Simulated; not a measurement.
# TiSiH3+ (quintet): wB97M-V, B2PLYP, RPA-PBE over vertical gaps between states and displaced geometries, def2-SVP

How well do these functionals follow the top wave-function level for TiSiH3+ (quintet) over vertical gaps between states and displaced geometries?

The runs use an electronic-structure code, Gaussian basis; def2-SVP, all electrons in the functionals, frozen cores in the correlation of double hybrids and RPA.

The runs, in order: wB97M-V, B2PLYP, RPA-PBE, at charge 1, quintet; charge 1, triplet; charge 1, septet; displaced geometry v1; displaced geometry v2.

16 further runs of the same task are left out: 6 that didn't finish, 10 set aside as unsound or not needed. Runs told in other sessions of the task aren't counted.

## 1. The geometry

The geometry is a PBE0/def2-TZVP stationary point (not a proven minimum).

5 atoms, charge 1, spin multiplicity 5.

Atoms are counted from 1 here; the program's logs count them from 0.

Bond lengths: Ti1–Si2 2.612 Å, Ti1–H4 2.079 Å, Ti1–H5 2.078 Å, Si2–H3 1.484 Å, Si2–H4 1.541 Å, Si2–H5 1.541 Å. Angles: Si2–Ti1–H4 36.1°, Si2–Ti1–H5 36.1°, H4–Ti1–H5 70.1°, Ti1–Si2–H3 113.0°, Ti1–Si2–H4 52.7°, Ti1–Si2–H5 52.7°, H3–Si2–H4 113.8°, H3–Si2–H5 113.8°, H4–Si2–H5 101.5°, Ti1–H4–Si2 91.2°, Ti1–H5–Si2 91.2°.

No dispersion term is added; wB97M-V holds VV10 nonlocal correlation.

The geometry shown and the zero of energy belong to the point charge 1, quintet. The yardstick, UCCSD(T), and other wave-function levels (R restricted, U unrestricted, valence and pair active spaces) come from earlier runs.

## 2. wB97M-V, charge 1, quintet

Input file in.yaml:

```yaml
crystal:
  periodic: [false, false, false]
  atoms:
    - {symbol: Ti, position_ang: [-0.031147, 0.000000, 1.012157]}
    - {symbol: Si, position_ang: [0.075744, 0.000000, -1.598028]}
    - {symbol: H, position_ang: [-1.266377, -0.000001, -2.232405]}
    - {symbol: H, position_ang: [0.317500, 1.193394, -0.653502]}
    - {symbol: H, position_ang: [0.317501, -1.193393, -0.653502]}
basis:
  gaussian: {orbitals: def2-SVP}
total_charge: 1
magnetization: {spin_polarized: true, initial_magnetization: 4}
hamiltonian: {xc: {name: wB97M-V}}
output: {orbitals: {seedname: orbitals}}
```

Started as:

```console
> dft run in.yaml --threads 1 --pin off --events-out ev --progress --plain --max-ram 2393MiB
```

Log, cut to the lines that bear on the results:

```text
Functional definition: wB97M-V
  name "wB97M-V"
  cite "Mardirossian & Head-Gordon, J. Chem. Phys. 144, 214110 (2016) doi:10.1063/1.4952647"
  cite "Becke, J. Chem. Phys. 107, 8554 (1997) doi:10.1063/1.475007"
  cite "Vydrov & Van Voorhis, J. Chem. Phys. 133, 244103 (2010) doi:10.1063/1.3521275"
  # Of w^i u^j: cxij and so on, Table III.
[...]
  gx(w, u) = 1 - cx + cx01*u + cx10*w
  gss(w, u) = css00 + css04*u^4 + css10*w + css20*w^2 + css43*w^4*u^3
  gos(w, u) = cos00 + cos10*w + (cos20 + cos21*u)*w^2 + (cos60 + cos61*u)*w^6
[...]
      + integral(e_c_pw_mod_opposite_spin*gos(b97_w_opposite, b97_u_opposite)) + vv10(b, c)
674 factors; integrals over basis functions are off by at most 1.0e-3 eV
194 factors; integrals over basis functions are off by at most 2.2e-4 eV
[...]
mean field -31023.10312857 eV, -1140.0780117604 hartree, gradient 7.1e-6 eV, S^2 6.002332; 9 other end points of the search recorded, 0 dependent functions left out
reference -31023.10318491 eV, -1140.0780138307 hartree; 21, 17 occupied and 43, 47 virtual orbitals, 674 factors
Total energy: -31023.10318491 eV, -1140.0780138307 hartree
```

Wall time 2.7 min (1 thread of Arm Neoverse V1, shared host); peak memory 0.33 GiB.

From the report: ⟨S²⟩ of the determinant 6.002 (pure quintet: 6.00).

## 3. wB97M-V, charge 1, triplet

in.yaml, as its differences from that of step 2:

```diff
@@ -11,4 +11,4 @@
 total_charge: 1
-magnetization: {spin_polarized: true, initial_magnetization: 4}
+magnetization: {spin_polarized: true, initial_magnetization: 2}
 hamiltonian: {xc: {name: wB97M-V}}
-output: {orbitals: {seedname: orbitals}}
+output: {forces: true, orbitals: {seedname: orbitals}}
```

Launched as before.

Log, cut to the lines that bear on the results:

```text
Functional definition: wB97M-V
  name "wB97M-V"
  cite "Mardirossian & Head-Gordon, J. Chem. Phys. 144, 214110 (2016) doi:10.1063/1.4952647"
  cite "Becke, J. Chem. Phys. 107, 8554 (1997) doi:10.1063/1.475007"
  cite "Vydrov & Van Voorhis, J. Chem. Phys. 133, 244103 (2010) doi:10.1063/1.3521275"
  # Of w^i u^j: cxij and so on, Table III.
[...]
  gx(w, u) = 1 - cx + cx01*u + cx10*w
  gss(w, u) = css00 + css04*u^4 + css10*w + css20*w^2 + css43*w^4*u^3
  gos(w, u) = cos00 + cos10*w + (cos20 + cos21*u)*w^2 + (cos60 + cos61*u)*w^6
[...]
      + integral(e_c_pw_mod_opposite_spin*gos(b97_w_opposite, b97_u_opposite)) + vv10(b, c)
674 factors; integrals over basis functions are off by at most 1.0e-3 eV
194 factors; integrals over basis functions are off by at most 2.2e-4 eV
[...]
mean field -31023.39552116 eV, -1140.0887569899 hartree, gradient 5.5e-6 eV, S^2 2.627953; 14 other end points of the search recorded, 0 dependent functions left out
[...]
reference -31023.39557364 eV, -1140.0887589183 hartree; 20, 18 occupied and 44, 46 virtual orbitals, 674 factors
Total energy: -31023.39557364 eV, -1140.0887589183 hartree
Atom 0 at    -0.031147     0.000000     1.012157 Å, force     0.081104     0.000000    -0.434054 eV/Å
Atom 1 at     0.075744     0.000000    -1.598028 Å, force     0.284489     0.000000     0.145330 eV/Å
Atom 2 at    -1.266377    -0.000001    -2.232405 Å, force     0.036970     0.000000     0.194581 eV/Å
Atom 3 at     0.317500     1.193394    -0.653502 Å, force    -0.201281    -0.052756     0.047072 eV/Å
Atom 4 at     0.317501    -1.193393    -0.653502 Å, force    -0.201282     0.052756     0.047072 eV/Å
Dipole moment:    -0.065435     0.000000     0.861233 e Å
```

Wall time 4.7 min (1 thread of Arm Neoverse V1, shared host); peak memory 0.33 GiB.

From the report: ⟨S²⟩ of the determinant 2.628 (pure triplet: 2.00). The determinant of wB97M-V (⟨S²⟩ 2.63) is far from a pure spin state, so its energy mixes those of several spin states; that is harmless only where they are near-degenerate.

From charge 1, quintet: -0.292 eV.

## 4. wB97M-V, charge 1, septet

in.yaml, as its differences from that of step 3:

```diff
@@ -11,3 +11,3 @@
 total_charge: 1
-magnetization: {spin_polarized: true, initial_magnetization: 2}
+magnetization: {spin_polarized: true, initial_magnetization: 6}
 hamiltonian: {xc: {name: wB97M-V}}
```

Launched as before.

Log, cut to the lines that bear on the results:

```text
Functional definition: wB97M-V
  name "wB97M-V"
  cite "Mardirossian & Head-Gordon, J. Chem. Phys. 144, 214110 (2016) doi:10.1063/1.4952647"
  cite "Becke, J. Chem. Phys. 107, 8554 (1997) doi:10.1063/1.475007"
  cite "Vydrov & Van Voorhis, J. Chem. Phys. 133, 244103 (2010) doi:10.1063/1.3521275"
  # Of w^i u^j: cxij and so on, Table III.
[...]
  gx(w, u) = 1 - cx + cx01*u + cx10*w
  gss(w, u) = css00 + css04*u^4 + css10*w + css20*w^2 + css43*w^4*u^3
  gos(w, u) = cos00 + cos10*w + (cos20 + cos21*u)*w^2 + (cos60 + cos61*u)*w^6
[...]
      + integral(e_c_pw_mod_opposite_spin*gos(b97_w_opposite, b97_u_opposite)) + vv10(b, c)
674 factors; integrals over basis functions are off by at most 1.0e-3 eV
194 factors; integrals over basis functions are off by at most 2.2e-4 eV
[...]
mean field -31015.33369880 eV, -1139.7924904827 hartree, gradient 6.3e-7 eV, S^2 12.003501; 8 other end points of the search recorded, 0 dependent functions left out
[...]
reference -31015.33375676 eV, -1139.7924926127 hartree; 22, 16 occupied and 42, 48 virtual orbitals, 674 factors
WARN: the results are in doubt because the forces break the atoms' symmetry
Total energy: -31015.33375676 eV, -1139.7924926127 hartree
Atom 0 at    -0.031147     0.000000     1.012157 Å, force     0.086845    -0.094970     0.645381 eV/Å
Atom 1 at     0.075744     0.000000    -1.598028 Å, force    -0.046365    -2.846039    -4.034566 eV/Å
Atom 2 at    -1.266377    -0.000001    -2.232405 Å, force    -0.776149     0.459367    -0.418933 eV/Å
Atom 3 at     0.317500     1.193394    -0.653502 Å, force     0.365143     2.332997     2.660169 eV/Å
Atom 4 at     0.317501    -1.193393    -0.653502 Å, force     0.370525     0.148646     1.147949 eV/Å
Dipole moment:    -0.067574     0.026538    -0.017358 e Å
In doubt: the forces break the atoms' symmetry
```

Wall time 2.5 min (1 thread of Arm Neoverse V1, shared host); peak memory 0.32 GiB.

From the report: ⟨S²⟩ of the determinant 12.004 (pure septet: 12.00). The program marks this result as in doubt; its last lines say why.

From charge 1, quintet: +7.769 eV.

## 5. wB97M-V, displaced geometry v1

Input file in.yaml:

```yaml
crystal:
  periodic: [false, false, false]
  atoms:
    - {symbol: Ti, position_ang: [-0.029491, 0.005485, 1.018078]}
    - {symbol: Si, position_ang: [0.076567, -0.010658, -1.603260]}
    - {symbol: H, position_ang: [-1.217590, 0.048652, -2.280250]}
    - {symbol: H, position_ang: [0.263510, 1.179232, -0.671544]}
    - {symbol: H, position_ang: [0.221127, -1.191376, -0.723034]}
basis:
  gaussian: {orbitals: def2-SVP}
total_charge: 1
magnetization: {spin_polarized: true, initial_magnetization: 4}
hamiltonian: {xc: {name: wB97M-V}}
output: {orbitals: {seedname: orbitals}}
```

The command is unchanged.

Log, cut to the lines that bear on the results:

```text
Functional definition: wB97M-V
  name "wB97M-V"
  cite "Mardirossian & Head-Gordon, J. Chem. Phys. 144, 214110 (2016) doi:10.1063/1.4952647"
  cite "Becke, J. Chem. Phys. 107, 8554 (1997) doi:10.1063/1.475007"
  cite "Vydrov & Van Voorhis, J. Chem. Phys. 133, 244103 (2010) doi:10.1063/1.3521275"
  # Of w^i u^j: cxij and so on, Table III.
[...]
  gx(w, u) = 1 - cx + cx01*u + cx10*w
  gss(w, u) = css00 + css04*u^4 + css10*w + css20*w^2 + css43*w^4*u^3
  gos(w, u) = cos00 + cos10*w + (cos20 + cos21*u)*w^2 + (cos60 + cos61*u)*w^6
[...]
      + integral(e_c_pw_mod_opposite_spin*gos(b97_w_opposite, b97_u_opposite)) + vv10(b, c)
671 factors; integrals over basis functions are off by at most 1.2e-3 eV
194 factors; integrals over basis functions are off by at most 2.2e-4 eV
[...]
mean field -31023.07694124 eV, -1140.0770493937 hartree, gradient 4.6e-6 eV, S^2 6.002177; 12 other end points of the search recorded, 0 dependent functions left out
reference -31023.07699655 eV, -1140.0770514264 hartree; 21, 17 occupied and 43, 47 virtual orbitals, 671 factors
Total energy: -31023.07699655 eV, -1140.0770514264 hartree
```

Wall time 3.2 min (1 thread of Arm Neoverse V1, shared host); peak memory 0.33 GiB.

From the report: ⟨S²⟩ of the determinant 6.002 (pure quintet: 6.00).

From charge 1, quintet: +0.026 eV.

## 6. wB97M-V, displaced geometry v2

Input file in.yaml:

```yaml
crystal:
  periodic: [false, false, false]
  atoms:
    - {symbol: Ti, position_ang: [0.030058, -0.000402, 1.008752]}
    - {symbol: Si, position_ang: [-0.027925, 0.007972, -1.589840]}
    - {symbol: H, position_ang: [-1.293425, -0.024452, -2.232397]}
    - {symbol: H, position_ang: [0.373560, 1.113672, -0.635280]}
    - {symbol: H, position_ang: [0.270502, -1.292248, -0.738163]}
basis:
  gaussian: {orbitals: def2-SVP}
total_charge: 1
magnetization: {spin_polarized: true, initial_magnetization: 4}
hamiltonian: {xc: {name: wB97M-V}}
output: {orbitals: {seedname: orbitals}}
```

The command is unchanged.

Log, cut to the lines that bear on the results:

```text
Functional definition: wB97M-V
  name "wB97M-V"
  cite "Mardirossian & Head-Gordon, J. Chem. Phys. 144, 214110 (2016) doi:10.1063/1.4952647"
  cite "Becke, J. Chem. Phys. 107, 8554 (1997) doi:10.1063/1.475007"
  cite "Vydrov & Van Voorhis, J. Chem. Phys. 133, 244103 (2010) doi:10.1063/1.3521275"
  # Of w^i u^j: cxij and so on, Table III.
[...]
  gx(w, u) = 1 - cx + cx01*u + cx10*w
  gss(w, u) = css00 + css04*u^4 + css10*w + css20*w^2 + css43*w^4*u^3
  gos(w, u) = cos00 + cos10*w + (cos20 + cos21*u)*w^2 + (cos60 + cos61*u)*w^6
[...]
      + integral(e_c_pw_mod_opposite_spin*gos(b97_w_opposite, b97_u_opposite)) + vv10(b, c)
672 factors; integrals over basis functions are off by at most 1.1e-3 eV
194 factors; integrals over basis functions are off by at most 2.2e-4 eV
[...]
mean field -31022.99281697 eV, -1140.0739578838 hartree, gradient 3.1e-6 eV, S^2 6.002483; 6 other end points of the search recorded, 0 dependent functions left out
reference -31022.99287277 eV, -1140.0739599344 hartree; 21, 17 occupied and 43, 47 virtual orbitals, 672 factors
Total energy: -31022.99287277 eV, -1140.0739599344 hartree
```

Wall time 1.7 min (1 thread of Arm Neoverse V1, shared host); peak memory 0.33 GiB.

From the report: ⟨S²⟩ of the determinant 6.002 (pure quintet: 6.00).

From charge 1, quintet: +0.110 eV.

## 7. B2PLYP, charge 1, quintet

Input file in.yaml:

```yaml
crystal:
  periodic: [false, false, false]
  atoms:
    - {symbol: Ti, position_ang: [-0.031147, 0.000000, 1.012157]}
    - {symbol: Si, position_ang: [0.075744, 0.000000, -1.598028]}
    - {symbol: H, position_ang: [-1.266377, -0.000001, -2.232405]}
    - {symbol: H, position_ang: [0.317500, 1.193394, -0.653502]}
    - {symbol: H, position_ang: [0.317501, -1.193393, -0.653502]}
basis:
  gaussian: {orbitals: def2-SVP}
total_charge: 1
magnetization: {spin_polarized: true, initial_magnetization: 4}
hamiltonian: {xc: {name: B2PLYP}}
correlation: {electrons: outside_noble_gas}
```

Same command.

Log, cut to the lines that bear on the results:

```text
Functional definition: B2PLYP
  name "B2PLYP"
  cite "Grimme, J. Chem. Phys. 124, 034108 (2006) doi:10.1063/1.2148954"
  cite "Becke, Phys. Rev. A 38, 3098 (1988) doi:10.1103/PhysRevA.38.3098"
  cite "Lee, Yang & Parr, Phys. Rev. B 37, 785 (1988) doi:10.1103/PhysRevB.37.785"
[...]
674 factors; integrals over basis functions are off by at most 1.0e-3 eV
[...]
mean field -31013.84993041 eV, -1139.7379630001 hartree, gradient 2.8e-6 eV, S^2 6.005314; 6 other end points of the search recorded, 0 dependent functions left out
14 core orbitals not correlated: weight in the atoms' cores, before any rotation towards them, 0.999 or more for the frozen orbitals, at most 0.001 for the correlated occupied ones
reference -31013.85008042 eV, -1139.7379685128 hartree; 7, 3 occupied and 43, 47 virtual orbitals, 674 factors
second order -4.21266747 eV of doubles, -0.00000000 eV of singles
Total energy: -31014.98750064 eV, -1139.7797679348 hartree
```

Run time: 25 s. Hardware: 1 thread of Arm Neoverse V1, shared host.

From the report: ⟨S²⟩ of the determinant 6.005 (pure quintet: 6.00).

## 8. B2PLYP, charge 1, triplet

in.yaml, as its differences from that of step 7:

```diff
@@ -11,3 +11,3 @@
 total_charge: 1
-magnetization: {spin_polarized: true, initial_magnetization: 4}
+magnetization: {spin_polarized: true, initial_magnetization: 2}
 hamiltonian: {xc: {name: B2PLYP}}
```

The command is unchanged.

Log, cut to the lines that bear on the results:

```text
Functional definition: B2PLYP
  name "B2PLYP"
  cite "Grimme, J. Chem. Phys. 124, 034108 (2006) doi:10.1063/1.2148954"
  cite "Becke, Phys. Rev. A 38, 3098 (1988) doi:10.1103/PhysRevA.38.3098"
  cite "Lee, Yang & Parr, Phys. Rev. B 37, 785 (1988) doi:10.1103/PhysRevB.37.785"
[...]
674 factors; integrals over basis functions are off by at most 1.0e-3 eV
[...]
mean field -31013.98958071 eV, -1139.7430950537 hartree, gradient 1.3e-8 eV, S^2 2.753114; 20 other end points of the search recorded, 0 dependent functions left out
14 core orbitals not correlated: weight in the atoms' cores, before any rotation towards them, 0.999 or more for the frozen orbitals, at most 0.000 for the correlated occupied ones
reference -31013.98972604 eV, -1139.7431003945 hartree; 6, 4 occupied and 44, 46 virtual orbitals, 674 factors
second order -4.64972203 eV of doubles, -0.00000000 eV of singles
Total energy: -31015.24515098 eV, -1139.7892364104 hartree
```

Wall time 2.1 min (1 thread of Arm Neoverse V1, shared host).

From the report: ⟨S²⟩ of the determinant 2.753 (pure triplet: 2.00). The determinant of B2PLYP (⟨S²⟩ 2.75) is far from a pure spin state, so its energy mixes those of several spin states; that is harmless only where they are near-degenerate.

From charge 1, quintet: -0.258 eV.

## 9. B2PLYP, charge 1, septet

in.yaml, as its differences from that of step 8:

```diff
@@ -11,3 +11,3 @@
 total_charge: 1
-magnetization: {spin_polarized: true, initial_magnetization: 2}
+magnetization: {spin_polarized: true, initial_magnetization: 6}
 hamiltonian: {xc: {name: B2PLYP}}
```

Launched as before.

Log, cut to the lines that bear on the results:

```text
Functional definition: B2PLYP
  name "B2PLYP"
  cite "Grimme, J. Chem. Phys. 124, 034108 (2006) doi:10.1063/1.2148954"
  cite "Becke, Phys. Rev. A 38, 3098 (1988) doi:10.1103/PhysRevA.38.3098"
  cite "Lee, Yang & Parr, Phys. Rev. B 37, 785 (1988) doi:10.1103/PhysRevB.37.785"
[...]
674 factors; integrals over basis functions are off by at most 1.0e-3 eV
[...]
mean field -31005.90414540 eV, -1139.4459607868 hartree, gradient 1.2e-6 eV, S^2 12.013575; 16 other end points of the search recorded, 0 dependent functions left out
14 core orbitals not correlated: weight in the atoms' cores, before any rotation towards them, 0.999 or more for the frozen orbitals, at most 0.001 for the correlated occupied ones
reference -31005.90429979 eV, -1139.4459664603 hartree; 8, 2 occupied and 42, 48 virtual orbitals, 674 factors
second order -4.18252199 eV of doubles, -0.00000000 eV of singles
Total energy: -31007.03358072 eV, -1139.4874667693 hartree
```

Wall time 88 s (1 thread of Arm Neoverse V1, shared host).

From the report: ⟨S²⟩ of the determinant 12.014 (pure septet: 12.00).

From charge 1, quintet: +7.954 eV.

## 10. B2PLYP, displaced geometry v1

Input file in.yaml:

```yaml
crystal:
  periodic: [false, false, false]
  atoms:
    - {symbol: Ti, position_ang: [-0.029491, 0.005485, 1.018078]}
    - {symbol: Si, position_ang: [0.076567, -0.010658, -1.603260]}
    - {symbol: H, position_ang: [-1.217590, 0.048652, -2.280250]}
    - {symbol: H, position_ang: [0.263510, 1.179232, -0.671544]}
    - {symbol: H, position_ang: [0.221127, -1.191376, -0.723034]}
basis:
  gaussian: {orbitals: def2-SVP}
total_charge: 1
magnetization: {spin_polarized: true, initial_magnetization: 4}
hamiltonian: {xc: {name: B2PLYP}}
correlation: {electrons: outside_noble_gas}
```

Launched as before.

Log, cut to the lines that bear on the results:

```text
Functional definition: B2PLYP
  name "B2PLYP"
  cite "Grimme, J. Chem. Phys. 124, 034108 (2006) doi:10.1063/1.2148954"
  cite "Becke, Phys. Rev. A 38, 3098 (1988) doi:10.1103/PhysRevA.38.3098"
  cite "Lee, Yang & Parr, Phys. Rev. B 37, 785 (1988) doi:10.1103/PhysRevB.37.785"
[...]
671 factors; integrals over basis functions are off by at most 1.2e-3 eV
[...]
mean field -31013.84426619 eV, -1139.7377548439 hartree, gradient 2.9e-8 eV, S^2 6.005030; 6 other end points of the search recorded, 0 dependent functions left out
14 core orbitals not correlated: weight in the atoms' cores, before any rotation towards them, 0.999 or more for the frozen orbitals, at most 0.001 for the correlated occupied ones
reference -31013.84441546 eV, -1139.7377603295 hartree; 7, 3 occupied and 43, 47 virtual orbitals, 671 factors
second order -4.15703079 eV of doubles, -0.00000000 eV of singles
Total energy: -31014.96681378 eV, -1139.7790077067 hartree
```

Wall time 40 s (1 thread of Arm Neoverse V1, shared host).

From the report: ⟨S²⟩ of the determinant 6.005 (pure quintet: 6.00).

From charge 1, quintet: +0.021 eV.

## 11. B2PLYP, displaced geometry v2

Input file in.yaml:

```yaml
crystal:
  periodic: [false, false, false]
  atoms:
    - {symbol: Ti, position_ang: [0.030058, -0.000402, 1.008752]}
    - {symbol: Si, position_ang: [-0.027925, 0.007972, -1.589840]}
    - {symbol: H, position_ang: [-1.293425, -0.024452, -2.232397]}
    - {symbol: H, position_ang: [0.373560, 1.113672, -0.635280]}
    - {symbol: H, position_ang: [0.270502, -1.292248, -0.738163]}
basis:
  gaussian: {orbitals: def2-SVP}
total_charge: 1
magnetization: {spin_polarized: true, initial_magnetization: 4}
hamiltonian: {xc: {name: B2PLYP}}
correlation: {electrons: outside_noble_gas}
```

Launched as before.

Log, cut to the lines that bear on the results:

```text
Functional definition: B2PLYP
  name "B2PLYP"
  cite "Grimme, J. Chem. Phys. 124, 034108 (2006) doi:10.1063/1.2148954"
  cite "Becke, Phys. Rev. A 38, 3098 (1988) doi:10.1103/PhysRevA.38.3098"
  cite "Lee, Yang & Parr, Phys. Rev. B 37, 785 (1988) doi:10.1103/PhysRevB.37.785"
[...]
672 factors; integrals over basis functions are off by at most 1.1e-3 eV
[...]
mean field -31013.73297635 eV, -1139.7336650178 hartree, gradient 4.1e-8 eV, S^2 6.005823; 6 other end points of the search recorded, 0 dependent functions left out
14 core orbitals not correlated: weight in the atoms' cores, before any rotation towards them, 0.999 or more for the frozen orbitals, at most 0.001 for the correlated occupied ones
reference -31013.73312631 eV, -1139.7336705286 hartree; 7, 3 occupied and 43, 47 virtual orbitals, 672 factors
second order -4.24420560 eV of doubles, -0.00000000 eV of singles
Total energy: -31014.87906182 eV, -1139.7757828819 hartree
```

Run time: 36 s. Hardware: 1 thread of Arm Neoverse V1, shared host.

From the report: ⟨S²⟩ of the determinant 6.006 (pure quintet: 6.00).

From charge 1, quintet: +0.108 eV.

## 12. RPA-PBE, charge 1, quintet

Input file in.yaml:

```yaml
crystal:
  periodic: [false, false, false]
  atoms:
    - {symbol: Ti, position_ang: [-0.031147, 0.000000, 1.012157]}
    - {symbol: Si, position_ang: [0.075744, 0.000000, -1.598028]}
    - {symbol: H, position_ang: [-1.266377, -0.000001, -2.232405]}
    - {symbol: H, position_ang: [0.317500, 1.193394, -0.653502]}
    - {symbol: H, position_ang: [0.317501, -1.193393, -0.653502]}
basis:
  gaussian: {orbitals: def2-SVP}
total_charge: 1
magnetization: {spin_polarized: true, initial_magnetization: 4}
hamiltonian: {xc: {name: PBE}}
correlation: {method: rpa, electrons: outside_noble_gas}
```

The command is unchanged.

Log, cut to the lines that bear on the results:

```text
Functional definition: PBE
  name "PBE"
  cite "Perdew, Burke & Ernzerhof, Phys. Rev. Lett. 77, 3865 (1996) doi:10.1103/PhysRevLett.77.3865"
  parent pbe
[...]
674 factors; integrals over basis functions are off by at most 1.0e-3 eV
[...]
mean field -31015.02443182 eV, -1139.7811251308 hartree, gradient 2.3e-6 eV, S^2 6.004418; 18 other end points of the search recorded, 0 dependent functions left out
14 core orbitals not correlated: weight in the atoms' cores, before any rotation towards them, 0.999 or more for the frozen orbitals, at most 0.000 for the correlated occupied ones
reference -30982.16536251 eV, -1138.5735766062 hartree; 7, 3 occupied and 43, 47 virtual orbitals, 674 factors
Total energy: -30990.52516163 eV, -1138.8807935575 hartree
```

It took 60 s on 1 thread of Arm Neoverse V1, shared host.

From the report: ⟨S²⟩ of the determinant 6.004 (pure quintet: 6.00).

[end of part 1 of 2]
